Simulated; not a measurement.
Program: an electronic-structure code.

The input (input.yaml):

```yaml
accuracy: low
crystal:
  lattice:
    - [3.41465, 1.971449, 4.674667]
    - [-3.41465, 1.971449, 4.674667]
    - [0.0, -3.942898, 4.674667]
  atoms:
    - { symbol: Zn, position: [0.00546937, 0.03226241, -0.00288269] }
    - { symbol: Cu, position: [-0.02073508, 0.49798682, 0.03110869] }
    - { symbol: Cu, position: [0.04153308, -0.04201207, 0.49040177] }
    - { symbol: Cu, position: [0.51558265, 0.01798895, -0.04092363] }
    - { symbol: H, position: [0.67600776, 0.18929008, 0.32989249] }
    - { symbol: H, position: [0.26941506, 0.62142311, 0.25461164] }
    - { symbol: H, position: [0.27023506, 0.35297699, 0.65704337] }
    - { symbol: H, position: [0.7106094, 0.73969215, 0.31308974] }
    - { symbol: H, position: [0.75515321, 0.33122889, 0.71499554] }
    - { symbol: H, position: [0.3017369, 0.72067945, 0.75527918] }
    - { symbol: Cl, position: [0.60109345, 0.67756025, 0.75692337] }
    - { symbol: Cl, position: [0.30430239, 0.2520698, 0.35553487] }
    - { symbol: O, position: [0.84447305, 0.22186528, 0.25533429] }
    - { symbol: O, position: [0.28392975, 0.7887942, 0.21392939] }
    - { symbol: O, position: [0.24609014, 0.26130261, 0.8505521] }
    - { symbol: O, position: [0.74174567, 0.7609757, 0.14332038] }
    - { symbol: O, position: [0.79462962, 0.14542629, 0.77184776] }
    - { symbol: O, position: [0.12027319, 0.74722622, 0.78522667] }
basis:
  ecutwfc: 420.0
kpoints:
  mp_grid: { grid: [2, 2, 2] }
hamiltonian:
  xc: pbe
scf:
  occupations: { method: fermi_dirac, width: 0.05 }
  lower_state_search: "off"
  max_iter: 86
md:
  timestep: 0.5
  n_steps: 25
  ensemble: nvt_langevin
  temperature: 1560.0
  initial_velocities: maxwell_boltzmann
  seed: 650054
  friction: 1.0
  dt: 0.5
```

Run as:

```bash
$ dft run input.yaml --threads 1 --pin off --max-ram 3072MiB --backend cpu --events-out ev --progress --plain --runs-dir out
```

Task: Does this input run?

Result: The program refused the input.

```
Error: YAML parse error: error: line 44 column 3: unknown field `dt`, expected one of timestep, n_steps, ensemble, temperature, temperature_schedule, friction, pressure, stress_2d, fix_cell, beads, quantum_up_to, nose_hoover, initial_velocities, initial_site_velocities, seed, constraints, density_extrapolation, masses
  --> <input>:44:3
   |
42 |   seed: 650054
43 |   friction: 1.0
44 |   dt: 0.5
   |   ^ unknown field `dt`, expected one of timestep, n_steps, ensemble, temperature, temperature_schedule, friction, pressure, stress_2d, fix_cell, beads, quantum_up_to, nose_hoover, initial_velocities, initial_site_velocities, seed, constraints, density_extrapolation, masses
45 | checkpoint: { write: ck, compress: false, write_wavefunctions: fals…
```

Cost: the PBE dynamics run behind this (18 atoms in its input) lasted 0.05 s of wall time on one thread of AMD EPYC 7R43 (Zen 3). The host was shared with other jobs. The program was a development build.
